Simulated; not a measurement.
# Tl2HgGeSe4: lattice vibrations and screening, part 4 of 4

Aim: for Tl2HgGeSe4, find the equilibrium cell, relax to small forces and stress, get the zone-centre modes and read the electric field gradients at the nuclei.

DFT PBEsol, scalar-relativistic, plane waves, PAW. Earlier steps stand in the parts before.

### Step 6. Electric field gradients at the nuclei

input.yaml

```yaml
crystal:
  lattice:
    - [-3.9577004679, 3.9577004679, 3.3722270575]
    - [3.9577004679, -3.9577004679, 3.3722270575]
    - [3.9577004679, 3.9577004679, -3.3722270575]
  atoms:
    - { symbol: Tl, position: [0.5, 0.0, 0.5] }
    - { symbol: Tl, position: [0.0, 0.5, 0.5] }
    - { symbol: Ge, position: [0.0, 0.0, 0.0] }
    - { symbol: Hg, position: [0.5, 0.5, 0.0] }
    - { symbol: Se, position: [0.3858720055, 0.3858720055, 0.3385638909] }
    - { symbol: Se, position: [0.6141279945, 0.9526918854, 0.0] }
    - { symbol: Se, position: [0.0473081146, 0.0473081146, 0.6614361091] }
    - { symbol: Se, position: [0.9526918854, 0.6141279945, 0.0] }
basis:
  ecutwfc: 420
kpoints:
  mp_grid: { grid: [8, 8, 8] }
hamiltonian:
  xc: pbesol
scf:
  occupations: { method: fixed }
output:
  forces: true
  stress: true
  eigenvalues: true
  efg: {}
  polarization: {}
checkpoint:
  read: start.run
  write: ck
  compress: false
  write_wavefunctions: false
  write_every: 100000
```

On the command line:

```
$ dft run input.yaml --threads 4 --pin off --max-ram 10240MiB --backend cpu --events-out ev --progress --plain --runs-dir out
```

Log:

```text
Warning: RAYON_NUM_THREADS=4 ignored (pool sized by the plan → 4); use --threads N
Hg, Tl: output.efg is read without spin–orbit coupling, which moves field gradients at and beside such atoms by some per cent and up to a factor of two; PAW files take it under magnetization.noncollinear and magnetization.spin_orbit
Engine: dft, x86_64-unknown-linux-gnu
Pseudopotentials: kind: paw
Pseudopotential: Tl, paw, valence charge 13, recommended cutoff 420 eV (normal), Tl.paw
Pseudopotential: Ge, paw, valence charge 14, recommended cutoff 420 eV (normal), Ge.paw
Pseudopotential: Hg, paw, valence charge 20, recommended cutoff 420 eV (normal), Hg.paw
Pseudopotential: Se, paw, valence charge 16, recommended cutoff 420 eV (normal), Se.paw
Functional definition: PBEsol
  exchange = pbesol_x
  correlation = pbesol_c
Crystal: 8 atoms, lattice volume = 211.282 Å³
Basis set: ecut = 420 eV, 4103 PW (Γ), exchange–correlation on 90×90×90 points (8 copies of the dense FFT grid, shifted against one another)
Bands: 75, of which v1, the nominal top of the filled ones, is band 62 counted from 1 (61 counted from 0)
Symmetry: 8 space group operations
Space group: I-42m (ITA 121), of the structure as read, at distance tolerance 6.0e-5 Å
k-points: 59 of 512 (time reversal used)
Non-local potential: Tl, projectors of the file, l = 0: 2, l = 1: 2, l = 2: 2, l = 3: 1
Non-local potential: Ge, projectors of the file, l = 0: 2, l = 1: 2, l = 2: 3, l = 3: 1
Non-local potential: Hg, projectors of the file, l = 0: 3, l = 1: 2, l = 2: 2, l = 3: 1
Non-local potential: Se, projectors of the file, l = 0: 2, l = 1: 2, l = 2: 3, l = 3: 1
PAW form: soft (Blöchl's): semilocal exchange-correlation on the pseudo side does not see the compensation charge
PAW frozen core: Tl, regenerated for the run's functional, and the local potential with it (the file was generated under x = pbe(κ = 0.804, μ = 0.2195149727645171), c = pbe(β = 0.06672455060314922))
PAW frozen core: Ge, regenerated for the run's functional, and the local potential with it (the file was generated under x = pbe(κ = 0.804, μ = 0.2195149727645171), c = pbe(β = 0.06672455060314922))
PAW frozen core: Hg, regenerated for the run's functional, and the local potential with it (the file was generated under x = pbe(κ = 0.804, μ = 0.2195149727645171), c = pbe(β = 0.06672455060314922))
PAW frozen core: Se, regenerated for the run's functional, and the local potential with it (the file was generated under x = pbe(κ = 0.804, μ = 0.2195149727645171), c = pbe(β = 0.06672455060314922))
PAW one-centre angular grid: Tl, 590 points (default); XC on 64 Gauss nodes
PAW one-centre angular grid: Ge, 590 points (default); XC on 64 Gauss nodes
PAW one-centre angular grid: Hg, 590 points (default); XC on 64 Gauss nodes
PAW one-centre angular grid: Se, 590 points (default); XC on 64 Gauss nodes
Initial density: read from a saved state, or passed on in memory by an earlier SCF of this step, an earlier step, the calling program or the single point that the run made first
Initial wavefunctions: pseudopotential atomic-orbital guess
Functional: x = pbesol(κ = 0.804, μ = 0.12345679012345678), c = pbesol(β = 0.046)
iter 1 solved again at ethr=7.29e-8 eV; its pass at ethr=3.10e-3 eV (dr2=9.04e-5 eV) is discarded
SCF iter   1: F=—  HF=-62212.126438 eV  |F-HF|=—  |Δ(HF+E_count)|=         —  Δρ=2.52e-7  dr2=1.62e-10  ethr=7.29e-8  ⟨swp⟩=3.0  Hψ=23608  notcnv=0  defer=648
eigensolver tolerance schedule: the retry pair's looser diagonalisation over-reported the residual by 559769.22 of it (diagonalisation noise at an unbounded share of the residual, at the tolerance the schedule requests for it); recorded, not acted on — ethr = c·dr2/N_el stays at c = 1.0e-1
preconditioner: auto → Resta (q_TF=auto, 2.496 Å⁻¹)  ε∞=4.4  [insulator: Δε(μ)=0.401 eV  Ē_g=11.232 eV  n_scr=54 (ndim 8)  ℏωp=20.8 eV  f_vac=0.003  ε∞_Penn≈4.4]
SCF iter   2: F=-62212.126438 eV  HF=-62212.126438 eV  |F-HF|=1.16e-10  |Δ(HF+E_count)|=   4.14e-8  Δρ=1.50e-7  dr2=7.18e-11  ethr=1.00e-12  ⟨swp⟩=10.4  Hψ=23318  notcnv=0
SCF 1 converged in 2 iterations: F = -62212.126438 eV  dr2 = 7.18e-11
NSCF: frozen V_eff on 62 k-points
SCF converged after 2 iterations
Free energy (F): -62212.126438 eV
Harris-Foulkes:  -62212.126438 eV  (|F-HF|=1.16e-10)
Internal energy: -62212.126438 eV  (E = F + TS)
E sigma→0 (E₀):  -62212.126438 eV
Fermi energy:    8.661053 eV
--- Per-component energies (eV) ---
  E_band       = -2165.920908
  E_kinetic    = 1851.788215
  E_local      = -17704.176870  (includes V_loc(G=0)·N_el)
  E_nonlocal   = -1232.494989
  E_hartree    = 8174.892260
  E_xc         = -1164.460979
  E_vxc        = -1002.207496  (∫ρ·V_xc dr)
  E_paw        = -39283.607453  (= ΣΔE_a)
  E_vpaw       = -428.613259  (= ΣTr[D̂ρ^β])
  E_aug_tail   = -0.001136  (compensation charges beyond the density's cutoff)
  E_ewald      = -12859.422405
  E_core_change = 5.356919  (= ΣΔE_core)
  E_smearing   = -0.000000  (= −TS)
  E_closure    = 0.000000  (closes the sum)
  Σ components = -62212.126438   (vs F -62212.126438, Δ=0.00e0)
--- Forces (eV/Å), atoms counted from 1 ---
  atom   1  Tl     0.00000000     0.00000000     0.00000000
  atom   2  Tl    -0.00000000     0.00000000     0.00000000
  atom   3  Ge     0.00000000     0.00000000     0.00000000
  atom   4  Hg     0.00000000     0.00000000    -0.00000000
  atom   5  Se    -0.00095732    -0.00095732     0.00004767
  atom   6  Se    -0.00095732     0.00095732    -0.00004767
  atom   7  Se     0.00095732     0.00095732     0.00004767
  atom   8  Se     0.00095732    -0.00095732    -0.00004767
  max |Σ_I F_I| component: 3.73e-17 eV/Å
--- Stress (GPa, compression-positive) ---
       -0.004904      -0.000000       0.000000
       -0.000000      -0.004904      -0.000000
        0.000000      -0.000000       0.000687
  P = ⅓ Tr σ = -0.0030 GPa (-0.030 kbar)
--- PAW observables at the nuclei: V_zz in 10²¹ V/m², potentials from the cell's mean, atoms counted from 1 ---
  atom   1  Tl V_zz =    -9.156774   η = 0.3338   by run symmetry: allowed
            electrostatic potential = -17131.680600 V   contact ρ = none
  atom   2  Tl V_zz =    -9.156774   η = 0.3338   by run symmetry: allowed
            electrostatic potential = -17131.680600 V   contact ρ = none
  atom   3  Ge V_zz =    -0.233030   η = 0.0000   by run symmetry: allowed
            electrostatic potential = -4321.777678 V   contact ρ = none
  atom   4  Hg V_zz =   -10.283265   η = 0.0000   by run symmetry: allowed
            electrostatic potential = -16789.013117 V   contact ρ = none
  atom   5  Se V_zz =   +24.273966   η = 0.8291   by run symmetry: allowed
            electrostatic potential = -4711.670546 V   contact ρ = none
  atom   6  Se V_zz =   +24.273966   η = 0.8291   by run symmetry: allowed
            electrostatic potential = -4711.670546 V   contact ρ = none
  atom   7  Se V_zz =   +24.273966   η = 0.8291   by run symmetry: allowed
            electrostatic potential = -4711.670546 V   contact ρ = none
  atom   8  Se V_zz =   +24.273966   η = 0.8291   by run symmetry: allowed
            electrostatic potential = -4711.670546 V   contact ρ = none
--- Band table (eV; the first three rows and the last of 59) ---
  k-point 0: bands = ["-106.0030", "-54.4404", "-54.4033", "-54.4033", "-38.8844", "-38.8843", "-38.8843", "-38.8841", "-38.8685", "-38.8684", "-38.8681", "-38.8681", "-38.8127", "-38.8125", "-38.8125", "-38.8124", "-38.7431", "-38.7431", "-38.7431", "-38.7430", "-38.7373", "-38.7372", "-38.7370", "-38.7370", "-16.5654", "-16.5654", "-16.5578", "-16.5378", "-16.5283", "-5.4703", "-4.0988", "-3.9102", "-3.9102", "-2.5143", "-2.1862", "-2.1862", "-2.1456", "-2.1117", "-2.0982", "-2.0522", "-2.0327", "-2.0327", "-1.9237", "0.3549", "1.8767", "1.8767", "2.0560", "2.0976", "2.0996", "3.1278", "3.9659", "4.3615", "4.3615", "4.4650", "4.5159", "5.3895", "5.3895", "5.5633", "7.2720", "7.2720", "7.4020", "7.6414", "10.3860", "11.0179", "11.6042", "12.0990", "12.0990", "13.3510", "13.3510", "13.5489", "14.2405", "14.2405", "14.3220", "14.3220", "15.4162"]
  k-point 1: bands = ["-106.0030", "-54.4404", "-54.4033", "-54.4033", "-38.8845", "-38.8843", "-38.8843", "-38.8841", "-38.8685", "-38.8684", "-38.8681", "-38.8681", "-38.8127", "-38.8125", "-38.8125", "-38.8124", "-38.7431", "-38.7431", "-38.7431", "-38.7430", "-38.7373", "-38.7372", "-38.7370", "-38.7370", "-16.5654", "-16.5654", "-16.5578", "-16.5378", "-16.5283", "-5.4414", "-4.1048", "-3.9426", "-3.9058", "-2.5141", "-2.2129", "-2.1903", "-2.1305", "-2.1103", "-2.0977", "-2.0588", "-2.0327", "-2.0317", "-1.9240", "0.3763", "1.8577", "1.8741", "2.0517", "2.0912", "2.0969", "2.9904", "4.0065", "4.1303", "4.2660", "4.5166", "4.6445", "5.5384", "5.6982", "5.7562", "6.9937", "7.3671", "7.4568", "7.7989", "10.2258", "10.8279", "11.3508", "12.1107", "12.2656", "13.1107", "13.1415", "13.4031", "14.1380", "14.2182", "14.2818", "14.6441", "15.5983"]
  k-point 2: bands = ["-106.0030", "-54.4404", "-54.4033", "-54.4033", "-38.8845", "-38.8843", "-38.8843", "-38.8841", "-38.8685", "-38.8684", "-38.8681", "-38.8681", "-38.8127", "-38.8125", "-38.8125", "-38.8124", "-38.7431", "-38.7431", "-38.7431", "-38.7430", "-38.7373", "-38.7372", "-38.7371", "-38.7370", "-16.5654", "-16.5653", "-16.5577", "-16.5378", "-16.5283", "-5.3646", "-4.1276", "-4.0207", "-3.8951", "-2.5137", "-2.2537", "-2.1974", "-2.1198", "-2.1081", "-2.0942", "-2.0734", "-2.0329", "-2.0312", "-1.9248", "0.4443", "1.7829", "1.8689", "2.0375", "2.0738", "2.0890", "2.7447", "3.8717", "3.9484", "4.1532", "4.7508", "4.8295", "5.9208", "6.0957", "6.3726", "6.6505", "7.2712", "7.7449", "7.9130", "10.0233", "10.3971", "10.7824", "12.0818", "12.4102", "12.4923", "12.7133", "13.4631", "13.9949", "14.2080", "14.2654", "14.8159", "15.6521"]
  k-point 58: bands = ["-106.0030", "-54.4404", "-54.4033", "-54.4033", "-38.8846", "-38.8843", "-38.8842", "-38.8842", "-38.8684", "-38.8684", "-38.8681", "-38.8681", "-38.8126", "-38.8126", "-38.8126", "-38.8124", "-38.7431", "-38.7431", "-38.7431", "-38.7430", "-38.7372", "-38.7371", "-38.7371", "-38.7371", "-16.5653", "-16.5653", "-16.5577", "-16.5378", "-16.5283", "-5.0436", "-4.1436", "-4.1436", "-4.0699", "-2.5122", "-2.2878", "-2.2878", "-2.1411", "-2.1137", "-2.1017", "-2.0934", "-2.0335", "-2.0335", "-1.9327", "0.6412", "1.3791", "1.7710", "1.7710", "1.9788", "2.0330", "2.4145", "2.7036", "4.8954", "5.3506", "5.3506", "5.4613", "6.3547", "6.3547", "6.4289", "7.6336", "7.6336", "7.6951", "8.6611", "9.1260", "10.0809", "11.0636", "11.0636", "11.7943", "11.9592", "11.9592", "12.5234", "12.7556", "12.7556", "13.9966", "15.2144", "15.2925"]
--- Formal polarisation (Berry phase): one branch of a lattice of values; only differences between neighbouring runs are physical ---
  axis  mesh            electronic          ionic      p = total  spread (rad)  least overlap  resolved gap  δp at fixed H ≤   (phases in cycles; p mod 1; gap in eV; gap and δp judge the states as solved, not the mesh's step, its correction or the SCF's stop)
  b1    8×8×8          -1.00000000    48.50000000    47.50000000      0.139572         0.8988        0.4649           2.1e-5
  b2    8×8×8          -1.00000000    48.50000000    47.50000000      0.139572         0.8988        0.4649           2.1e-5
  b3    8×8×8           0.00000000    29.00000000    29.00000000      0.000000         0.9155        0.4649           1.9e-5
  quantum along a1:   0.03092749 e/Å² =    49.551303 µC/cm²
  quantum along a2:   0.03092749 e/Å² =    49.551303 µC/cm²
  quantum along a3:   0.03092749 e/Å² =    49.551303 µC/cm²
  P = (  0.54322316,   0.54322316,   1.05341161) e/Å² = (  870.339450,   870.339450,  1687.751464) µC/cm²  (mod the quanta)
```

Wall time 96 s (4 threads of Intel Xeon Platinum 8259CL at 2.50GHz (Skylake/Cascade Lake), shared host); peak memory 3 GiB.

Field gradients at the distinct sites:

| atom | V_zz (10²¹ V/m²) | η |
| --- | --- | --- |
| Tl1 | -9.16 | 0.33 |
| Ge3 | -0.233 | 0.00 |
| Hg4 | -10.28 | 0.00 |
| Se5 | 24.27 | 0.83 |

The formal polarisation in the log is one branch of a lattice of values; only its changes along a path mean something physical.

### Step 7. Outcome

What follows sums up all 4 parts. Changes of volume or cell count from the first structure of part 1.

| quantity | value |
| --- | --- |
| relaxed cell (conventional) | a = 7.915 Å, b = 7.915 Å, c = 6.744 Å, α = 90.00°, β = 90.00°, γ = 90.00° |
| space group (0.01 Å) | I-42m (No. 121) |
| volume | 26.41 Å³/atom |
| formation energy (elements from runs with the same settings, not shown) | -0.30 eV/atom |
| largest V_zz, in size | 24.27 ×10²¹ V/m² at Se |

What this shows: The relaxed volume is 2.4 % smaller than at the start. Measured lattice constant a of Tl2HgGeSe4: 7.9984 Å (“Insights from Experiment and Theory on Peculiarities of the Electronic Structure and Optical Properties of the Tl2HgGeSe4 Crystal”, 2023, pmc:10583210). This calculation gives 7.915 Å (-1.0 %). Measured lattice constant c of Tl2HgGeSe4: 6.7645 Å (“Insights from Experiment and Theory on Peculiarities of the Electronic Structure and Optical Properties of the Tl2HgGeSe4 Crystal”, 2023, pmc:10583210). This calculation gives 6.744 Å (-0.3 %). That is the cell relaxed with PBEsol, without thermal expansion or zero-point motion. The largest field gradient is at Se5 (24.27 ×10²¹ V/m²); where the nucleus has a quadrupole moment, the product sets the coupling seen in NMR or NQR. η reaches 0.83, at a site without such an axis as would force it to zero. Spin-orbit coupling is left out, which matters for gradients at heavy nuclei. Spin-orbit coupling is left out, which matters for the bands of Hg, Tl.
